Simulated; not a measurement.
# VCl2O: magnetic order and moments, part 2 of 2

This session on VCl2O sets out to see how the held total moment moves the results.

DFT PBE, scalar-relativistic, plane waves, PAW.

## Step 6: Held total moment: 1.12 μB

Contents of input.yaml:

```yaml
crystal:
  lattice:
    - [-1.758944, 1.82108, 6.544549]
    - [1.758944, -1.82108, 6.544549]
    - [1.758944, 1.82108, -6.544549]
  atoms:
    - { symbol: V, position: [0.5, 0.0, 0.5] }
    - { symbol: Cl, position: [0.627182, 0.627182, 0.0] }
    - { symbol: Cl, position: [0.372818, 0.372818, 0.0] }
    - { symbol: O, position: [0.0, 0.0, 0.0] }
basis:
  ecutwfc: 420
kpoints:
  mp_grid: { grid: [16, 16, 16] }
hamiltonian:
  xc: pbe
scf:
  occupations: { method: gaussian, width: 0.1 }
  lower_state_search: "off"
output:
  forces: true
  stress: true
  eigenvalues: true
magnetization:
  spin_polarized: true
  initial_magnetization: 1.12
  spin_locking: { lock_magnetization: hard }
```

Started as:

```sh
$ dft run input.yaml --threads 1 --pin off --max-ram 2560MiB --backend cpu --events-out ev --progress --plain --runs-dir out
```

The log of the run, cut to the lines that bear on the results:

```text
Warning: output.stress: scf.convergence.dr2_threshold = 1e-7 eV (the SCF's general default) is looser than the 4e-10 eV advised for a printed stress (1e-10 eV for each atom of the cell: 4). What an SCF threshold leaves in a stress goes as its square root, and in the free energy as the [...]
Warning: RAYON_NUM_THREADS=1 ignored (pool sized by the plan → 1); use --threads N
[...]
Pseudopotentials: kind: paw
Pseudopotential: V, paw, valence charge 13, recommended cutoff 420 eV (normal), V.paw
Pseudopotential: Cl, paw, valence charge 7, recommended cutoff 420 eV (normal), Cl.paw
Pseudopotential: O, paw, valence charge 6, recommended cutoff 420 eV (normal), O.paw
Functional definition: PBE
[...]
Crystal: 4 atoms, lattice volume = 83.853 Å³
Basis set: ecut = 420 eV, 1639 PW (Γ), FFT grids on a1+a3, a2+a3, a3, exchange–correlation on 50×48×96 points (8 copies of the dense FFT grid, shifted against one another)
Bands: 22, of which v1, the nominal top of the filled ones, is band 17 counted from 1 (16 counted from 0)
[...]
Magnetization: 1.1200 μB (17.0600 up, 15.9400 down)
Absolute magnetization: 1.3519 μB (∫|ρ↑−ρ↓|, with the PAW one-centre terms)
Spin contamination: 0.0191 ħ² per cell (⟨S²⟩ above its minimum at these occupations)
Per-site moments (μB) at R_I (Å): [(0.8333748904468573, 0.7511955), (0.006905891953639174, 0.9989913980171943), (0.006905891953639069, 0.9989913980171944), (-0.0835260565928756, 0.7511955)]
Free energy (F): -5642.675987 eV
[...]
E sigma→0 (E₀):  -5642.670583 eV
Entropy (-TS):   -0.010809 eV (-2.702 meV/atom)
Fermi energy:    3.062389 (↑ 3.728911, ↓ 2.395866) eV
[...]
--- Forces (eV/Å), atoms counted from 1 ---
  atom   1  V     -0.00000000     0.00000000    -0.00000000
  atom   2  Cl    -0.00000000     0.00000000    -0.20828227
  atom   3  Cl     0.00000000     0.00000000     0.20828227
  atom   4  O     -0.00000000     0.00000000    -0.00000000
[...]
--- Stress (GPa, compression-positive) ---
       -1.037698      -0.000000       0.000000
       -0.000000      -3.513569      -0.000000
        0.000000      -0.000000      -1.063779
  P = ⅓ Tr σ = -1.8717 GPa (-18.717 kbar)
--- Band table (eV; the first three rows and the last of 1242) ---
[... band rows left out ...]
[...]
```

Run time: 5 min. Hardware: 1 thread of Arm Neoverse N1, shared host; peak memory 1.6 GiB.

Read-out: -1410.6676 eV/atom at zero smearing, pressure -1.87 GPa, largest force 0.208 eV/Å and no gap on the mesh. Site moments in spheres: V +0.83, O -0.08 μB; cell moment 1.12 μB.

## Step 7: Held total moment: 1.5 μB

input.yaml: that of step 6 with these lines changed.

```diff
@@ -25,3 +25,3 @@
   spin_polarized: true
-  initial_magnetization: 1.12
+  initial_magnetization: 1.5
   spin_locking: { lock_magnetization: hard }
```

Started as:

```sh
$ dft run input.yaml --threads 1 --pin off --max-ram 2560MiB --backend cpu --events-out ev --progress --plain --runs-dir out
```

The log of the run, cut to the lines that bear on the results:

```text
[...]
SCF converged after 13 iterations
Stability checked in part: among states of this total moment the steps that led to this state did not find it unstable. No probe was made; neither looks for a lower state of another moment (fixed_total_moment; see scf.lower_state_search)
an eigenvalue changed by more than its tolerance at an iteration that met the thresholds in force, so the SCF went on 1 time: the last check found none over its tolerance
Magnetization: 1.5000 μB (17.2500 up, 15.7500 down)
Absolute magnetization: 1.5805 μB (∫|ρ↑−ρ↓|, with the PAW one-centre terms)
Spin contamination: 0.0166 ħ² per cell (⟨S²⟩ above its minimum at these occupations)
Per-site moments (μB) at R_I (Å): [(0.9430963178892623, 0.7511955), (0.06661752769658807, 0.9989913980171943), (0.066617527696588, 0.9989913980171944), (-0.027258008055836072, 0.7511955)]
Free energy (F): -5642.374332 eV
[...]
E sigma→0 (E₀):  -5642.365238 eV
Entropy (-TS):   -0.018188 eV (-4.547 meV/atom)
Fermi energy:    3.241570 (↑ 4.150626, ↓ 2.332515) eV
[...]
--- Forces (eV/Å), atoms counted from 1 ---
  atom   1  V     -0.00000000     0.00000000     0.00000000
  atom   2  Cl    -0.00000000     0.00000000    -0.10615983
  atom   3  Cl     0.00000000     0.00000000     0.10615983
  atom   4  O     -0.00000000     0.00000000     0.00000000
[...]
--- Stress (GPa, compression-positive) ---
       -0.037638      -0.000000       0.000000
       -0.000000      -2.524938       0.000000
        0.000000      -0.000000      -0.436984
  P = ⅓ Tr σ = -0.9999 GPa (-9.999 kbar)
--- Band table (eV; the first three rows and the last of 1242) ---
  k-point 0 ↑: bands = ["-61.5211", "-35.4702", "-35.2822", "-35.2652", "-14.5240", "-11.3714", "-10.9899", "-1.1390", "0.1381", "0.3381", "0.6644", "0.7619", "1.4090", "2.0460", "2.3059", "2.3286", "3.1492", "3.7539", "4.3072", "5.8829", "5.9525", "9.8104"]
[...]
```

Run time: 5.4 min. Hardware: 1 thread of Arm Neoverse N1, shared host; peak memory 1.6 GiB.

Result: -1410.5913 eV/atom at zero smearing, pressure -1.00 GPa, largest force 0.106 eV/Å and no gap on the mesh. Site moments in spheres: V +0.94, Cl +0.07 (×2) μB; cell moment 1.50 μB.

## Step 8: Held total moment: 1.88 μB

input.yaml: that of step 7 with these lines changed.

```diff
@@ -25,3 +25,3 @@
   spin_polarized: true
-  initial_magnetization: 1.5
+  initial_magnetization: 1.88
   spin_locking: { lock_magnetization: hard }
```

Started as:

```sh
$ dft run input.yaml --threads 1 --pin off --max-ram 2560MiB --backend cpu --events-out ev --progress --plain --runs-dir out
```

The log of the run, cut to the lines that bear on the results:

```text
[...]
SCF converged after 12 iterations
Stability checked in part: among states of this total moment the steps that led to this state did not find it unstable. No probe was made; neither looks for a lower state of another moment (fixed_total_moment; see scf.lower_state_search)
Magnetization: 1.8800 μB (17.4400 up, 15.5600 down)
Absolute magnetization: 1.8955 μB (∫|ρ↑−ρ↓|, with the PAW one-centre terms)
Spin contamination: 0.0140 ħ² per cell (⟨S²⟩ above its minimum at these occupations)
Per-site moments (μB) at R_I (Å): [(1.0479367763274956, 0.7511955), (0.1222238177885195, 0.9989913980171943), (0.12222381778851957, 0.9989913980171944), (0.042791132844625115, 0.7511955)]
Free energy (F): -5641.998526 eV
[...]
E sigma→0 (E₀):  -5641.986865 eV
Entropy (-TS):   -0.023321 eV (-5.830 meV/atom)
Fermi energy:    3.376018 (↑ 4.441701, ↓ 2.310334) eV
[...]
--- Forces (eV/Å), atoms counted from 1 ---
  atom   1  V     -0.00000000     0.00000000    -0.00000000
  atom   2  Cl    -0.00000000     0.00000000     0.01152180
  atom   3  Cl     0.00000000     0.00000000    -0.01152180
  atom   4  O     -0.00000000     0.00000000     0.00000000
[...]
--- Stress (GPa, compression-positive) ---
        0.813549      -0.000000       0.000000
       -0.000000      -1.061833       0.000000
        0.000000       0.000000       0.307078
  P = ⅓ Tr σ = 0.0196 GPa (0.196 kbar)
--- Band table (eV; the first three rows and the last of 1242) ---
  k-point 0 ↑: bands = ["-61.2379", "-35.1842", "-35.0269", "-35.0024", "-14.5255", "-11.4414", "-11.0684", "-1.1419", "0.1583", "0.3537", "0.6367", "0.7213", "1.3383", "1.9941", "2.2460", "2.2653", "3.3312", "3.9346", "4.4408", "6.0952", "6.1174", "9.8048"]
[...]
```

Run time: 4.2 min. Hardware: 1 thread of Arm Neoverse N1, shared host; peak memory 1.6 GiB.

Read-out: -1410.4967 eV/atom at zero smearing, pressure 0.02 GPa, largest force 0.012 eV/Å and no gap on the mesh. Site moments in spheres: V +1.05, Cl +0.12 (×2) μB; cell moment 1.88 μB.

## Step 9: Held total moment: 2.25 μB

input.yaml: that of step 8 with these lines changed.

```diff
@@ -25,3 +25,3 @@
   spin_polarized: true
-  initial_magnetization: 1.88
+  initial_magnetization: 2.25
   spin_locking: { lock_magnetization: hard }
```

Started as:

```sh
$ dft run input.yaml --threads 1 --pin off --max-ram 2560MiB --backend cpu --events-out ev --progress --plain --runs-dir out
```

The log of the run, cut to the lines that bear on the results:

```text
[...]
SCF converged after 12 iterations
Stability checked in part: among states of this total moment the steps that led to this state did not find it unstable. No probe was made; neither looks for a lower state of another moment (fixed_total_moment; see scf.lower_state_search)
Magnetization: 2.2500 μB (17.6250 up, 15.3750 down)
Absolute magnetization: 2.2575 μB (∫|ρ↑−ρ↓|, with the PAW one-centre terms)
Spin contamination: 0.0116 ħ² per cell (⟨S²⟩ above its minimum at these occupations)
Per-site moments (μB) at R_I (Å): [(1.149907149291006, 0.7511955), (0.16850541260888502, 0.9989913980171943), (0.168505412608885, 0.9989913980171944), (0.12479107409288265, 0.7511955)]
Free energy (F): -5641.571902 eV
[...]
E sigma→0 (E₀):  -5641.561351 eV
Entropy (-TS):   -0.021102 eV (-5.276 meV/atom)
Fermi energy:    3.555267 (↑ 4.816650, ↓ 2.293884) eV
[...]
--- Forces (eV/Å), atoms counted from 1 ---
  atom   1  V     -0.00000000     0.00000000    -0.00000000
  atom   2  Cl    -0.00000000     0.00000000     0.10967772
  atom   3  Cl     0.00000000     0.00000000    -0.10967772
  atom   4  O     -0.00000000     0.00000000     0.00000000
[...]
--- Stress (GPa, compression-positive) ---
        1.519924      -0.000000       0.000000
       -0.000000       0.955416       0.000000
        0.000000       0.000000       0.936284
  P = ⅓ Tr σ = 1.1372 GPa (11.372 kbar)
--- Band table (eV; the first three rows and the last of 1242) ---
  k-point 0 ↑: bands = ["-60.9352", "-34.8822", "-34.7463", "-34.7267", "-14.5651", "-11.5035", "-11.1368", "-1.1431", "0.1802", "0.3485", "0.5906", "0.6582", "1.2746", "1.9343", "2.1715", "2.2017", "3.5300", "4.1372", "4.5906", "6.2540", "6.3551", "9.8028"]
[...]
```

Run time: 4.6 min. Hardware: 1 thread of Arm Neoverse N1, shared host; peak memory 1.6 GiB.

This run gives -1410.3903 eV/atom at zero smearing, pressure 1.14 GPa, largest force 0.110 eV/Å and no gap on the mesh. Site moments in spheres: V +1.15, Cl +0.17 (×2), O +0.12 μB; cell moment 2.25 μB.

## Step 10: The sweep of the held total moment side by side

The total moment of the cell is held at each value, at fixed atoms.

```
held moment (μB/cell)  energy above the lowest (meV/atom)  pressure (GPa)
                 0.00                                42.9            -3.5
                 0.38                                30.8            -2.7
                 0.75                                0.67            -2.4
                 1.12                                0.00            -1.9
                 1.50                                76.3            -1.0
                 1.88                                 171             0.0
                 2.25                                 277             1.1
```

## Step 11: Summary of results

What follows sums up all 2 parts.

```
                    quantity         value
held moment of lowest energy  1.12 μB/cell
```

What this shows: The energy is lowest at 1.12 μB per cell on this grid, 42.9 meV/atom under the state without net moment. The pressure climbs by 4.6 GPa from the first to the last point: a larger moment wants a larger cell.
